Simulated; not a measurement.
# ZnNi3Sb2: a trial structure relaxed, part 4 of 4

Aim: relax ZnNi3Sb2 from this start, structure listed in a database for this formula (P-3m1, No. 164), and see where it ends.

DFT PBEsol, scalar-relativistic, plane waves, PAW.

## Step 5: Changed: mixing.algorithm broyden, mixing.beta 0.3

input.yaml

```yaml
crystal:
  lattice:
    - [4.0427490323, 0.0, 0.0]
    - [-2.0213745161, 3.5011233631, 0.0]
    - [0.0, 0.0, 6.464562313]
  atoms:
    - { symbol: Zn, position: [0.0, 0.0, 0.0] }
    - { symbol: Ni, position: [0.0, 0.0, 0.5] }
    - { symbol: Ni, position: [0.3333333333, 0.6666666667, 0.9001208179] }
    - { symbol: Ni, position: [0.6666666667, 0.3333333333, 0.0998791821] }
    - { symbol: Sb, position: [0.3333333333, 0.6666666667, 0.3015697886] }
    - { symbol: Sb, position: [0.6666666667, 0.3333333333, 0.6984302114] }
basis:
  ecutwfc: 420
kpoints:
  mp_grid: { grid: [12, 12, 6] }
hamiltonian:
  xc: pbesol
scf:
  occupations: { method: gaussian, width: 0.1 }
  mixing: { algorithm: broyden, beta: 0.3 }
output:
  forces: true
  eigenvalues: true
  stress: true
```

Command:

```sh
> dft run input.yaml --threads 1 --pin off --max-ram 2560MiB --backend cpu --events-out ev --progress --plain --runs-dir out
```

What it wrote (excerpt; [...] marks lines left out):

```text
Warning: RAYON_NUM_THREADS=1 ignored (pool sized by the plan → 1); use --threads N
[...]
Pseudopotentials: kind: paw
Pseudopotential: Zn, paw, valence charge 12, recommended cutoff 420 eV (normal), Zn.paw
Pseudopotential: Ni, paw, valence charge 18, recommended cutoff 420 eV (normal), Ni.paw
Pseudopotential: Sb, paw, valence charge 15, recommended cutoff 420 eV (normal), Sb.paw
Functional definition: PBEsol
[...]
Crystal: 6 atoms, lattice volume = 91.500 Å³
[...]
  atom   3  Ni    -0.00000000    -0.00000000     0.00285237
  atom   4  Ni     0.00000000     0.00000000    -0.00285237
  atom   5  Sb     0.00000000     0.00000000     0.00120290
  atom   6  Sb    -0.00000000     0.00000000    -0.00120290
[...]
--- Stress (GPa, compression-positive) ---
        0.018870       0.000000      -0.000000
        0.000000       0.018870      -0.000000
       -0.000000       0.000000       0.037532
  P = ⅓ Tr σ = 0.0251 GPa (0.251 kbar)
--- Band table (eV; the first three rows and the last of 100) ---
[...]
```

It took 46 s on 1 thread of Arm Neoverse V1, shared host; peak memory 0.64 GiB.

| run | ending | energy change | pressure (GPa) | gap (eV) | force (eV/Å) | cycles | time |
| --- | --- | --- | --- | --- | --- | --- | --- |
| step 4 | converged | 0 | 0.0 | 0.00 | 0.00 | - | 3.9 min |
| variant | converged | 0.0 meV/atom | 0.0 | 0.00 | 0.00 | 12 | 46 s |

With the changed mixing the energy agrees within 0.5 meV/atom.

## Step 6: Results

What follows sums up all 4 parts. Changes of volume or cell count from the first structure of part 1.

Formation energies count from the elements, computed with the same settings in runs not shown here.

| quantity | value |
| --- | --- |
| cell | a = 4.043 Å, b = 4.043 Å, c = 6.465 Å, α = 90.00°, β = 90.00°, γ = 120.00° |
| space group | P-3m1 (No. 164) |
| volume | 15.25 Å³/atom |
| gap on the mesh | none (metal) |
| formation energy from the elements | -0.063 eV/atom |

The space group stayed P-3m1, and from the first guess the volume went from 15.79 to 15.25 Å³/atom. With -0.06 eV/atom it lies under the elements, which doesn't yet make it stable against other compounds of them. The runs treat Sb without spin-orbit coupling. A spin-polarised run here lost its starting moments, which speaks against magnetism, though one start doesn't rule it out.
